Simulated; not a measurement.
The system is CS2.

```
S C
1.0
     3.64579   -2.99431    0.00000
     3.64579    2.99431    0.00000
     0.00000    0.00000    9.85126
S C
4 2
Direct
  0.18152 0.81848 0.88687
  0.31848 0.68152 0.38687
  0.68152 0.31848 0.61313
  0.81848 0.18152 0.11313
  0.50000 0.50000 0.50000
  0.00000 0.00000 0.00000
```

The cell comes from a database or a generator and needn't be the stable form of this composition.

* Program: an electronic-structure code
* Task: relaxation of cell and atoms
* Functional: PBE
* Dispersion: D4
* Potentials or basis: built-in PAW
* Cutoff: 420 eV (not typed: the program's choice for these potentials)
* k mesh: 6 × 6 × 3
* Occupations: fermi-dirac, width 0.05 eV
* Spin: no spin polarisation

At the start: volume 35.85 Å³/atom.

Task: Where does the relaxation end?

Result: It ends after 15 steps and the volume is 25.57 Å³/atom (-28.7 %); space group Cmce (No. 64, to 0.05 Å).

Step by step:
```tsv
step	energy change (eV)	largest force (eV/Å)	volume (Å³)
1	0.0000	0.2767	215.09
2	-0.0673	0.1644	200.01
3	-0.1663	0.1818	174.86
4	-0.2100	0.1972	153.77
5	-0.2107	0.2457	154.33
6	-0.2111	0.1295	154.44
7	-0.2133	0.0035	154.31
8	-0.2138	0.0006	154.36
9	-0.2144	0.0432	154.18
10	-0.2145	0.0025	154.22
11	-0.2145	0.0078	154.24
12	-0.2145	0.0066	154.30
13	-0.2081	0.0071	154.30
14	-0.2088	0.0046	153.41
15	-0.2084	0.0046	153.41
```

Final structure:
```
S C
1.0
     3.07664   -2.68406    0.00000
     3.07664    2.68406    0.00000
     0.00000    0.00000    9.28894
S C
4 2
Direct
  0.19743 0.80257 0.87665
  0.30257 0.69743 0.37665
  0.69743 0.30257 0.62335
  0.80257 0.19743 0.12335
  0.50000 0.50000 0.50000
  0.00000 0.00000 0.00000
```

Caveat: the volume moved by over 15 %; the plane-wave basis is chosen anew once the cell has moved, so the energies of steps on either side of that aren't comparable.

Timing: the PBE+D4 cell relaxation behind this (6 atoms in its input) took 52 s of wall time on 2 threads of Arm Neoverse V2, with a peak memory of 0.47 GiB. Command: `dft run input.yaml --threads 2 --pin off --max-ram 5632MiB --backend cpu --events-out ev --progress --plain --runs-dir out`. The host was shared, so the time is rough. The program was a development build.
